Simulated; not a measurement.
# MgO with one F guest: a guest moving over a lattice plane

Aim: map the energy of MgO with one F guest (13 atoms in the cell, cell charge −1) over two coordinates, and find its wells, ridges and stiffness.

Program: an electronic-structure code. Level of theory: DFT PBE, scalar-relativistic, plane waves, PAW. These are calculated values, not measurements.

2 further runs of the same task are left out: 2 set aside as unsound or not needed.

## 1. Starting point

Symmetry: Pmm2, No. 25, orthorhombic system. Conventional cell: a = 5.634 Å, b = 5.634 Å, c = 5.634 Å, α = 90.00°, β = 90.00°, γ = 90.00°. Mg (site symmetry mm2) has 4 O at 1.99 Å as nearest neighbours. Around Mg (site symmetry m) lie 4 O at 1.99 Å. Mg (site symmetry m) has 4 O at 1.99 Å and 1 F at 2.54 Å as nearest neighbours. O (site symmetry mm2) is surrounded by 4 Mg at 1.99 Å. O (site symmetry m) is surrounded by 4 Mg at 1.99 Å. Only part of the 9 independent sites is listed.

Structure file:

```xyz
13
Lattice="5.6337 0.0000 0.0000 0.0000 5.6337 0.0000 0.0000 0.0000 5.6337" Properties=species:S:1:pos:R:3 pbc="T T T"
Mg    1.4084    0.0000    2.8169
Mg    0.0000    2.8169    1.4084
Mg    2.8169    4.2253    0.0000
Mg    4.2253    0.0000    2.8169
Mg    0.0000    2.8169    4.2253
Mg    2.8169    1.4084    0.0000
O     1.4084    2.8169    0.0000
O     2.8169    0.0000    1.4084
O     0.0000    4.2253    2.8169
O     4.2253    2.8169    0.0000
O     2.8169    0.0000    4.2253
O     0.0000    1.4084    2.8169
F     4.9298    0.0000    0.0000
```

It goes back to an entry of the Materials Project, which need not be the stable form.

## 2. F set at the widest place of the plane, host rigid

input.yaml reads:

```yaml
crystal:
  lattice:
    - [5.633703965, 0.0, 0.0]
    - [0.0, 5.633703965, 0.0]
    - [0.0, 0.0, 5.633703965]
  atoms:
    - { symbol: Mg, position: [0.25, 0.0, 0.5] }
    - { symbol: Mg, position: [0.0, 0.5, 0.25] }
    - { symbol: Mg, position: [0.5, 0.75, 0.0] }
    - { symbol: Mg, position: [0.75, 0.0, 0.5] }
    - { symbol: Mg, position: [0.0, 0.5, 0.75] }
    - { symbol: Mg, position: [0.5, 0.25, 0.0] }
    - { symbol: O, position: [0.25, 0.5, 0.0] }
    - { symbol: O, position: [0.5, 0.0, 0.25] }
    - { symbol: O, position: [0.0, 0.75, 0.5] }
    - { symbol: O, position: [0.75, 0.5, 0.0] }
    - { symbol: O, position: [0.5, 0.0, 0.75] }
    - { symbol: O, position: [0.0, 0.25, 0.5] }
    - { symbol: F, position: [0.8750509442, 0.0, 0.0] }
total_charge: -1
basis:
  ecutwfc: 420
kpoints:
  mp_grid: { grid: [4, 4, 4] }
hamiltonian:
  xc: pbe
  pseudopotentials: { kind: paw, paw: { folder: soft_1 } }
scf:
  occupations: { method: gaussian, width: 0.05 }
output:
  forces: true
  stress: true
  eigenvalues: true
```

Run with:

```bash
$ dft run input.yaml --threads 4 --pin off --max-ram 8192MiB --backend cpu --events-out ev --progress --plain --runs-dir out
```

What it wrote (excerpt; [...] marks lines left out):

```text
Warning: RAYON_NUM_THREADS=4 ignored (pool sized by the plan → 4); use --threads N
[...]
Pseudopotentials: kind: paw
Pseudopotential: Mg, paw, valence charge 10, recommended cutoff 420 eV (normal), <dir>
Pseudopotential: O, paw, valence charge 6, recommended cutoff 420 eV (normal), <dir>
Pseudopotential: F, paw, valence charge 7, recommended cutoff 420 eV (normal), <dir>
Functional definition: PBE
[...]
Crystal: 13 atoms, lattice volume = 178.806 Å³
Basis set: ecut = 420 eV, 3431 PW (Γ), exchange–correlation on 80×80×80 points (8 copies of the dense FFT grid, shifted against one another)
Bands: 65, of which v1, the nominal top of the filled ones, is band 52 counted from 1 (51 counted from 0)
Symmetry: 4 space group operations
[...]
E sigma→0 (E₀):  -15766.041097 eV
Fermi energy:    4.962006 eV
[...]
--- Forces (eV/Å), atoms counted from 1 ---
  atom   1  Mg    -0.25623459     0.00000000     0.00000000
  atom   2  Mg    -0.27044686     0.00000000    -0.50224225
  atom   3  Mg     0.98907930     0.83199700     0.00000000
  atom   4  Mg     0.39444919     0.00000000     0.00000000
  atom   5  Mg    -0.27044686     0.00000000     0.50224225
  atom   6  Mg     0.98907930    -0.83199700     0.00000000
  atom   7  O      0.27111769     0.00000000     0.00000000
  atom   8  O     -1.29332424     0.00000000     0.95015968
[...]
--- Stress (GPa, compression-positive) ---
       -2.283034       0.000000       0.000000
        0.000000      -3.329691       0.000000
        0.000000       0.000000      -3.073726
  P = ⅓ Tr σ = -2.8955 GPa (-28.955 kbar)
--- Band table (eV; the first three rows and the last of 27) ---
[...]
```

It took 11 s on 4 threads of Arm Neoverse V1, shared host; peak memory 0.59 GiB.

## 3. Variant: starting moments, xc_grid 1, spin_polarized true, ecutwfc left out

input.yaml reads:

```yaml
crystal:
  lattice:
    - [5.633703965, 0.0, 0.0]
    - [0.0, 5.633703965, 0.0]
    - [0.0, 0.0, 5.633703965]
  atoms:
    - { symbol: Mg, position: [0.25, 0.0, 0.5], spin: 1.0 }
    - { symbol: Mg, position: [0.0, 0.5, 0.25], spin: 3.0 }
    - { symbol: Mg, position: [0.5, 0.75, 0.0], spin: 1.0 }
    - { symbol: Mg, position: [0.75, 0.0, 0.5], spin: 1.0 }
    - { symbol: Mg, position: [0.0, 0.5, 0.75], spin: 2.0 }
    - { symbol: Mg, position: [0.5, 0.25, 0.0], spin: 3.0 }
    - { symbol: O, position: [0.25, 0.5, 0.0], spin: 1.0 }
    - { symbol: O, position: [0.5, 0.0, 0.25], spin: 1.0 }
    - { symbol: O, position: [0.0, 0.75, 0.5], spin: 1.0 }
    - { symbol: O, position: [0.75, 0.5, 0.0], spin: 3.0 }
    - { symbol: O, position: [0.5, 0.0, 0.75], spin: 2.0 }
    - { symbol: O, position: [0.0, 0.25, 0.5], spin: 1.0 }
    - { symbol: F, position: [0.8750509442, 0.0, 0.0], spin: 1.0 }
total_charge: -1
basis:
  xc_grid: 1
kpoints:
  mp_grid: { grid: [4, 4, 4] }
hamiltonian:
  xc: pbe
  pseudopotentials: { kind: paw, paw: { folder: soft_1 } }
scf:
  occupations: { method: gaussian, width: 0.05 }
output:
  forces: true
  eigenvalues: true
  stress: true
magnetization:
  spin_polarized: true
```

Run with:

```bash
$ dft run input.yaml --threads 4 --pin off --max-ram 8192MiB --backend cpu --events-out ev --progress --plain --runs-dir out
```

What it wrote (excerpt; [...] marks lines left out):

```text
Warning: RAYON_NUM_THREADS=4 ignored (pool sized by the plan → 4); use --threads N
[...]
Pseudopotentials: kind: paw
Pseudopotential: Mg, paw, valence charge 10, recommended cutoff 420 eV (normal), <dir>
Pseudopotential: O, paw, valence charge 6, recommended cutoff 420 eV (normal), <dir>
Pseudopotential: F, paw, valence charge 7, recommended cutoff 420 eV (normal), <dir>
Functional definition: PBE
[...]
Crystal: 13 atoms, lattice volume = 178.806 Å³
Basis set: ecut = 420 eV, 3431 PW (Γ)
Bands: 76, of which v1, the nominal top of the filled ones, is band 52 counted from 1 (51 counted from 0)
[...]
WARN: the starting moments were not kept: the SCF closed with an absolute magnetisation of 2.3e-6 μB, where they sum to 21 μB in size (13 sites). That is at most 0.1 of that sum. Measured as dr2_m measures the in/out step, that magnetisation stands 1.0e-12 eV from none, at or under the [...]
  atom   2  Mg    -0.27044944    -0.00000002    -0.50224110
  atom   3  Mg     0.98904893     0.83199639     0.00000039
  atom   4  Mg     0.39441645     0.00000001    -0.00000054
  atom   5  Mg    -0.27044941    -0.00000001     0.50224108
  atom   6  Mg     0.98904890    -0.83199640     0.00000041
  atom   7  O      0.27114033     0.00000013    -0.00000004
  atom   8  O     -1.29323983    -0.00000014     0.95014849
[...]
--- Stress (GPa, compression-positive) ---
       -2.281461      -0.000001      -0.000001
       -0.000001      -3.328323      -0.000001
       -0.000001      -0.000001      -3.072414
  P = ⅓ Tr σ = -2.8941 GPa (-28.941 kbar)
--- Band table (eV; the first three rows and the last of 72) ---
[...]
```

Run time: 47 s. Hardware: 4 threads of Arm Neoverse V1, shared host; peak memory 0.93 GiB.

```csv
run,ending,energy change,pressure (GPa),gap (eV),force (eV/Å),cycles,time
step 2,converged,0,-2.9,2.45,1.60,13,11 s
variant,converged,0.0 meV/atom,-2.9,2.45,1.60,17,47 s
```

With the changed spin polarisation and numerical grids the energy stays within 0.5 meV/atom: no moment survives, so both runs end on the same non-magnetic state.

## 4. Plan of the scan

Atoms count from 1 in the order of the input.

A guest moved over a lattice plane through the rigid host; the plane is (1 0 0) of the conventional cell, half-way across the widest gap between atomic layers, origin above Mg4.

First coordinate, place of F13 along a1: 12 values from 0.000 to 0.917, periodic. Second coordinate, place of F13 along a2: 12 values from 0.000 to 0.917, periodic.

Nothing else is relaxed (host rigid, guest held in the plane). Points are written as (first, second).

The two vectors of the plane (Å): (0.000, -5.634, 0.000); (0.000, 0.000, -5.634).

Below, 8 of the grid's runs; all are launched alike.

## 5. The run at (6/12, 0/12) of the map's two axes

input.yaml: that of step 2 with these lines changed.

```diff
@@ -18,3 +18,3 @@
     - { symbol: O, position: [0.0, 0.25, 0.5] }
-    - { symbol: F, position: [0.8750509442, 0.0, 0.0] }
+    - { symbol: F, position: [0.8750509442, -0.5, 0.5] }
 total_charge: -1
@@ -33 +33,5 @@
   eigenvalues: true
+  write_density: true
+  write_potential: true
+  elf: true
+  volumetric_format: npy
```

Run with:

```bash
$ dft run input.yaml --threads 4 --pin off --max-ram 8192MiB --backend cpu --events-out ev --progress --plain --runs-dir out
```

What it wrote (excerpt; [...] marks lines left out):

```text
Warning: RAYON_NUM_THREADS=4 ignored (pool sized by the plan → 4); use --threads N
[...]
Pseudopotentials: kind: paw
Pseudopotential: Mg, paw, valence charge 10, recommended cutoff 420 eV (normal), <dir>
Pseudopotential: O, paw, valence charge 6, recommended cutoff 420 eV (normal), <dir>
Pseudopotential: F, paw, valence charge 7, recommended cutoff 420 eV (normal), <dir>
Functional definition: PBE
[...]
Crystal: 13 atoms, lattice volume = 178.806 Å³
[...]
  atom   5  Mg     3.36677839     0.00000000     7.05935755
  atom   6  Mg    -0.00067721    -0.04908769     0.00000000
  atom   7  O      0.06171267     0.00000000     0.00000000
  atom   8  O      0.23763495     0.00000000    -0.04326397
[...]
--- Stress (GPa, compression-positive) ---
       12.100740       0.000000       0.000000
        0.000000      35.113214       0.000000
        0.000000       0.000000      17.265819
  P = ⅓ Tr σ = 21.4933 GPa (214.933 kbar)
--- Band table (eV; the first three rows and the last of 27) ---
[...]
```

Wall time 14 s (4 threads of Arm Neoverse V1, shared host); peak memory 0.61 GiB.

Density in a lattice plane of the grid's cell (edges 5.63 and 5.63 Å, at 0.500 of the third edge), which holds Mg and O and F.

Ten even steps from ' ' (0.01 e/Å³) to '@' (27.21 e/Å³):
```
          ..::..                  ..::..        
                                                
..                                              
**==..                                      ..==
@@**::                                      ::**
++--..                                      ..--
..                                              
                                          ..    
                                        ::--::..
                                      ..--==--..
                                        ::--::..
                                          ..    
..                                              
++--..                                      ..--
@@**::                                      ::**
**==..                                      ..==
..                                              
                                                
          ..::..                  ..::..        
        ..::--::..              ..::::::..      
```
Columns run along the first of these edges and rows up along the second, over one cell in 24 and 20 even steps from the bottom left corner. Atoms in the plane (fractional): Mg at (0.00, 0.25), Mg at (0.00, 0.75), O at (0.25, 0.00), O at (0.75, 0.00), F at (0.88, 0.50).

ELF in the same plane.

Values, 12 rows by 12 columns:
```
0.05 0.35 0.82 0.76 0.80 0.54 0.11 0.54 0.81 0.77 0.82 0.36
0.32 0.19 0.39 0.70 0.59 0.29 0.08 0.29 0.59 0.69 0.38 0.19
0.10 0.32 0.04 0.24 0.22 0.10 0.05 0.08 0.13 0.11 0.03 0.29
0.25 0.20 0.02 0.06 0.07 0.05 0.03 0.02 0.04 0.19 0.35 0.20
0.31 0.04 0.05 0.07 0.06 0.05 0.03 0.03 0.20 0.68 0.82 0.82
0.68 0.07 0.06 0.07 0.06 0.05 0.03 0.04 0.32 0.77 0.67 0.69
0.31 0.04 0.05 0.07 0.06 0.05 0.03 0.03 0.20 0.68 0.82 0.82
0.25 0.20 0.02 0.06 0.07 0.05 0.03 0.02 0.04 0.19 0.35 0.20
0.10 0.32 0.04 0.24 0.22 0.10 0.05 0.08 0.13 0.11 0.03 0.29
0.32 0.19 0.39 0.70 0.59 0.29 0.08 0.29 0.59 0.69 0.38 0.19
0.05 0.35 0.82 0.76 0.80 0.54 0.11 0.54 0.81 0.77 0.82 0.36
0.10 0.62 0.79 0.32 0.78 0.64 0.12 0.65 0.77 0.32 0.79 0.62
```
Columns run along the first of these edges and rows up along the second, over one cell in 12 and 12 even steps from the bottom left corner. Atoms in the plane (fractional): Mg at (0.00, 0.25), Mg at (0.00, 0.75), O at (0.25, 0.00), O at (0.75, 0.00), F at (0.88, 0.50).

Both are smooth fields of the valence electrons: close to the nuclei they are not physical.

Maxima of ELF outside the ion cores: 0.84 in the shell around O, 0.6 Å from O; 0.84 on the O–Mg line, 0.6 Å from O; 0.83 on the F–Mg line, 0.5 Å from F.

[end of part 1 of 4]
